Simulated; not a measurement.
# MoS₂: a line through an energy map, part 2 of 2

One line of a two-coordinate grid on MoS2 (P-6m2, No. 187; 3 atoms in the cell): shift of S2 along [0 0 1] is varied, at c/a of the conventional cell at fixed volume = 5.158.

DFT LDA+D3(BJ), scalar-relativistic, plane waves, PAW.

## Step 6: Point (0.000 Å, 5.158)

File input.yaml:

```yaml
crystal:
  lattice:
    - [3.1776783372, 0.0, 0.0]
    - [-1.5888391686, 2.751950165, 0.0]
    - [0.0, 0.0, 16.3907826309]
  atoms:
    - { symbol: Mo, position: [0.0, 0.0, 0.0] }
    - { symbol: S, position: [0.3333333333, 0.6666666667, 0.0899177426] }
    - { symbol: S, position: [0.3333333333, 0.6666666667, 0.9100822574] }
basis:
  ecutwfc: 420
kpoints:
  mp_grid: { grid: [12, 12, 2] }
hamiltonian:
  xc: lda
  pseudopotentials: { kind: paw, paw: { folder: soft_1 } }
  dispersion: d3bj
scf:
  occupations: { method: gaussian, width: 0.05 }
output:
  forces: true
  stress: true
  eigenvalues: true
```

Run with:

```bash
> dft run input.yaml --threads 1 --pin off --max-ram 2048MiB --backend cpu --events-out ev --progress --plain --runs-dir out
```

The program printed, shortened:

```text
[...]
SCF converged after 9 iterations
Free energy (F): -6585.664249 eV
[...]
E sigma→0 (E₀):  -6585.664249 eV
Fermi energy:    0.651539 eV
[...]
--- Forces (eV/Å), atoms counted from 1 ---
  atom   1  Mo     0.00000000    -0.00000000     0.00000000
  atom   2  S      0.00000000    -0.00000000     1.16127576
  atom   3  S      0.00000000    -0.00000000    -1.16127576
[...]
--- Stress (GPa, compression-positive) ---
       -1.488002       0.000000       0.000000
        0.000000      -1.488002       0.000000
        0.000000       0.000000       3.812075
  P = ⅓ Tr σ = 0.2787 GPa (2.787 kbar)
--- Band table (eV; the first three rows and the last of 38) ---
  k-point 0: bands = ["-60.8701", "-35.1016", "-34.9011", "-34.9011", "-14.5428", "-12.8633", "-6.0719", "-3.3417", "-3.3417", "-2.0687", "-2.0687", "-1.7043", "0.1266", "2.6230", "2.6230", "3.1319", "3.1319"]
[...]
```

Run time: 16 s. Hardware: 1 thread of Arm Neoverse N1, shared host; peak memory 0.35 GiB.

On the map this point reads 44 meV/atom.

## Step 7: Changing settings: chi_scale 0.0, ecutwfc left out

Edit input.yaml of step 6 so:

```diff
@@ -9,4 +9,2 @@
     - { symbol: S, position: [0.3333333333, 0.6666666667, 0.9100822574] }
-basis:
-  ecutwfc: 420
 kpoints:
@@ -19,5 +17,6 @@
   occupations: { method: gaussian, width: 0.05 }
+  initial_density: { chi_scale: 0.0 }
 output:
   forces: true
+  eigenvalues: true
   stress: true
-  eigenvalues: true
```

Run with:

```bash
> dft run input.yaml --threads 1 --pin off --max-ram 2048MiB --backend cpu --events-out ev --progress --plain --runs-dir out
```

The program printed, shortened:

```text
Warning: <dir> the record states the generating functional pbe (its physics header spells it `PBE`), which answers neither for hamiltonian.xc's functional nor for the lda family's — results may be inconsistent (PPs are generated against a specific XC)
[...]
Warning: the engine holds no damping parameters fitted to this dispersion correction and functional, so the run takes those fitted to pbe (hamiltonian.dispersion, under Limitations)
Warning: RAYON_NUM_THREADS=1 ignored (pool sized by the plan → 1); use --threads N
[...]
[... 4 set-up lines as earlier in the session ...]
[...]
Crystal: 3 atoms, lattice volume = 143.334 Å³
Basis set: ecut = 420 eV, 2827 PW (Γ)
Bands: 17, of which v1, the nominal top of the filled ones, is band 13 counted from 1 (12 counted from 0)
[... 2 set-up lines as earlier in the session ...]
k-points: 38 of 288 (time reversal used)
[...]
SCF iter   1: F=—  HF=-6587.111834 eV  |F-HF|=—  |Δ(HF+E_count)|=         —  Δρ=5.28e-2  dr2=5.69e0  ethr=3.10e-3  ⟨swp⟩=10.9  Hψ=5286  notcnv=0
[...]
SCF iter   8: F=-6585.664249 eV  HF=-6585.664249 eV  |F-HF|=2.72e-8  |Δ(HF+E_count)|=   2.03e-6  Δρ=6.98e-6  dr2=8.89e-8  ethr=3.85e-10  ⟨swp⟩=7.8  Hψ=4329  notcnv=0
[...]
SCF converged after 8 iterations
Free energy (F): -6585.664249 eV
[...]
E sigma→0 (E₀):  -6585.664249 eV
Fermi energy:    0.651374 eV
[...]
--- Forces (eV/Å), atoms counted from 1 ---
  atom   1  Mo     0.00000000     0.00000000     0.00000000
  atom   2  S     -0.00000000    -0.00000000     1.16117845
  atom   3  S     -0.00000000    -0.00000000    -1.16117845
[...]
--- Stress (GPa, compression-positive) ---
       -1.488554       0.000000       0.000000
        0.000000      -1.488554       0.000000
        0.000000       0.000000       3.811858
  P = ⅓ Tr σ = 0.2783 GPa (2.783 kbar)
--- Band table (eV; the first three rows and the last of 38) ---
  k-point 0: bands = ["-60.8705", "-35.1019", "-34.9015", "-34.9015", "-14.5428", "-12.8633", "-6.0719", "-3.3418", "-3.3418", "-2.0688", "-2.0688", "-1.7043", "0.1264", "2.6229", "2.6229", "3.1318", "3.1318"]
[...]
```

Wall time 17 s (1 thread of Arm Neoverse N1, shared host); peak memory 0.33 GiB.

| run | ending | energy change | pressure (GPa) | gap (eV) | force (eV/Å) | cycles | time |
| --- | --- | --- | --- | --- | --- | --- | --- |
| step 6 | converged | 0 | 0.3 | 1.05 | 1.16 | 9 | 16 s |
| variant | converged | 0.0 meV/atom | 0.3 | 1.05 | 1.16 | 8 | 17 s |

The changed start doesn't alter the result here (within 0.5 meV/atom). Cost: 8 SCF cycles against 9.

## Step 8: Grid point (0.083 Å, 5.158)

Edit input.yaml of step 6 so:

```diff
@@ -7,4 +7,4 @@
     - { symbol: Mo, position: [0.0, 0.0, 0.0] }
-    - { symbol: S, position: [0.3333333333, 0.6666666667, 0.0899177426] }
-    - { symbol: S, position: [0.3333333333, 0.6666666667, 0.9100822574] }
+    - { symbol: S, position: [0.3333333333, 0.6666666667, 0.0947250462] }
+    - { symbol: S, position: [0.3333333333, 0.6666666667, 0.9052749538] }
 basis:
```

Run with:

```bash
> dft run input.yaml --threads 1 --pin off --max-ram 2048MiB --backend cpu --events-out ev --progress --plain --runs-dir out
```

The program printed, shortened:

```text
[...]
SCF converged after 9 iterations
Free energy (F): -6585.713467 eV
[...]
E sigma→0 (E₀):  -6585.713467 eV
Fermi energy:    0.695095 eV
[...]
--- Forces (eV/Å), atoms counted from 1 ---
  atom   1  Mo    -0.00000000     0.00000000     0.00000000
  atom   2  S     -0.00000000    -0.00000000    -0.48021934
  atom   3  S     -0.00000000    -0.00000000     0.48021934
[...]
--- Stress (GPa, compression-positive) ---
       -3.441778      -0.000000       0.000000
        0.000000      -3.441778       0.000000
        0.000000       0.000000      -1.681606
  P = ⅓ Tr σ = -2.8551 GPa (-28.551 kbar)
--- Band table (eV; the first three rows and the last of 38) ---
  k-point 0: bands = ["-60.8391", "-35.0469", "-34.8230", "-34.8230", "-14.2069", "-12.8472", "-5.7770", "-2.7927", "-2.7927", "-1.8837", "-1.6634", "-1.6634", "-0.1175", "2.6459", "2.6459", "2.9336", "2.9336"]
[...]
```

Run time: 16 s. Hardware: 1 thread of Arm Neoverse N1, shared host; peak memory 0.35 GiB.

Energy on the map's scale: 28 meV/atom.

## Step 9: Point (0.250 Å, 5.158)

Edit input.yaml of step 8 so:

```diff
@@ -7,4 +7,4 @@
     - { symbol: Mo, position: [0.0, 0.0, 0.0] }
-    - { symbol: S, position: [0.3333333333, 0.6666666667, 0.0947250462] }
-    - { symbol: S, position: [0.3333333333, 0.6666666667, 0.9052749538] }
+    - { symbol: S, position: [0.3333333333, 0.6666666667, 0.1043454243] }
+    - { symbol: S, position: [0.3333333333, 0.6666666667, 0.8956545757] }
 basis:
```

Run with:

```bash
> dft run input.yaml --threads 1 --pin off --max-ram 2048MiB --backend cpu --events-out ev --progress --plain --runs-dir out
```

The program printed, shortened:

```text
Warning: <dir> the record states the generating functional pbe (its physics header spells it `PBE`), which answers neither for hamiltonian.xc's functional nor for the lda family's — results may be inconsistent (PPs are generated against a specific XC)
[...]
Warning: the engine holds no damping parameters fitted to this dispersion correction and functional, so the run takes those fitted to pbe (hamiltonian.dispersion, under Limitations)
Warning: RAYON_NUM_THREADS=1 ignored (pool sized by the plan → 1); use --threads N
[...]
[... 4 set-up lines as earlier in the session ...]
[...]
Crystal: 3 atoms, lattice volume = 143.334 Å³
Basis set: ecut = 420 eV, 2827 PW (Γ)
Bands: 17, of which v1, the nominal top of the filled ones, is band 13 counted from 1 (12 counted from 0)
[... 2 set-up lines as earlier in the session ...]
k-points: 38 of 288 (time reversal used)
[...]
SCF iter   1: F=—  HF=-6586.843534 eV  |F-HF|=—  |Δ(HF+E_count)|=         —  Δρ=5.68e-2  dr2=7.91e0  ethr=3.10e-3  ⟨swp⟩=10.6  Hψ=4951  notcnv=0
[...]
SCF iter   8: F=-6585.158404 eV  HF=-6585.158404 eV  |F-HF|=1.15e-8  |Δ(HF+E_count)|=   2.46e-6  Δρ=4.71e-6  dr2=3.32e-8  ethr=3.85e-10  ⟨swp⟩=9.0  Hψ=3788  notcnv=0
[...]
SCF converged after 8 iterations
Free energy (F): -6585.158404 eV
[...]
E sigma→0 (E₀):  -6585.158404 eV
Fermi energy:    0.705967 eV
[...]
--- Forces (eV/Å), atoms counted from 1 ---
  atom   1  Mo     0.00000000     0.00000000     0.00000000
  atom   2  S     -0.00000000    -0.00000000    -2.85560767
  atom   3  S     -0.00000000    -0.00000000     2.85560767
[...]
--- Stress (GPa, compression-positive) ---
       -6.030001       0.000000       0.000000
        0.000000      -6.030001       0.000000
        0.000000       0.000000     -10.933372
  P = ⅓ Tr σ = -7.6645 GPa (-76.645 kbar)
--- Band table (eV; the first three rows and the last of 38) ---
  k-point 0: bands = ["-60.8423", "-35.0055", "-34.7557", "-34.7557", "-13.6789", "-12.7781", "-5.3193", "-2.1543", "-1.9053", "-1.9053", "-0.9378", "-0.9378", "-0.5506", "2.5849", "2.5849", "2.6233", "2.6233"]
[...]
```

It took 16 s on 1 thread of Arm Neoverse N1, shared host; peak memory 0.35 GiB.

Energy on the map's scale: 213 meV/atom.

## Step 10: Results

This closing draws on all 2 parts.

| shift of S2 along [0 0 1], its symmetry partners moved as symmetry demands (measured in the relaxed cell) (Å) | step | energy (meV/atom) | slope (meV/atom per Å) | pressure (GPa) | band gap on the k-mesh (eV) | largest force on an atom (eV/Å) |
| --- | --- | --- | --- | --- | --- | --- |
| −0.250 | 3 | 721 | −4734 | 12.9 | 0.00 | 7.5 |
| −0.167 | 4 | 381 | −3432 | 8.2 | 0.00 | 5.4 |
| −0.083 | 5 | 156 | −1997 | 4.0 | 0.36 | 3.2 |
| 0.000 | 6 | 44 | −732 | 0.3 | 1.05 | 1.2 |
| 0.083 | 8 | 28 | 303 | −2.9 | 1.63 | 0.5 |
| 0.167 | – | 89 | 1139 | −5.5 | 1.66 | 1.8 |
| 0.250 | 9 | 213 | 1801 | −7.7 | 1.37 | 2.9 |

Energies count from the relaxed crystal. Rows without a step come from runs not printed here or follow by symmetry. Slopes come from the forces (and the stress, where the cell changes), not from differences of energies.

```
                                                              run       outcome
step 7, run with chi_scale 0.0, ecutwfc left out (against step 6)  0.0 meV/atom
```

**Reading.** The lowest point of the line is at 0.083 Å, 28 meV/atom from the zero. A fit to energies and slopes at the lowest point and its two neighbours puts the minimum at 0.0571 Å, with a curvature of about 12000 meV/atom per Å². The highest point computed, at −0.250 Å, lies 693 meV/atom above the lowest. The gap on the mesh reads zero on part of the line; semilocal functionals close small gaps early. This is one cut through a surface in two coordinates; the map's lowest point lies off it. The gap on the mesh closes on part of the grid.
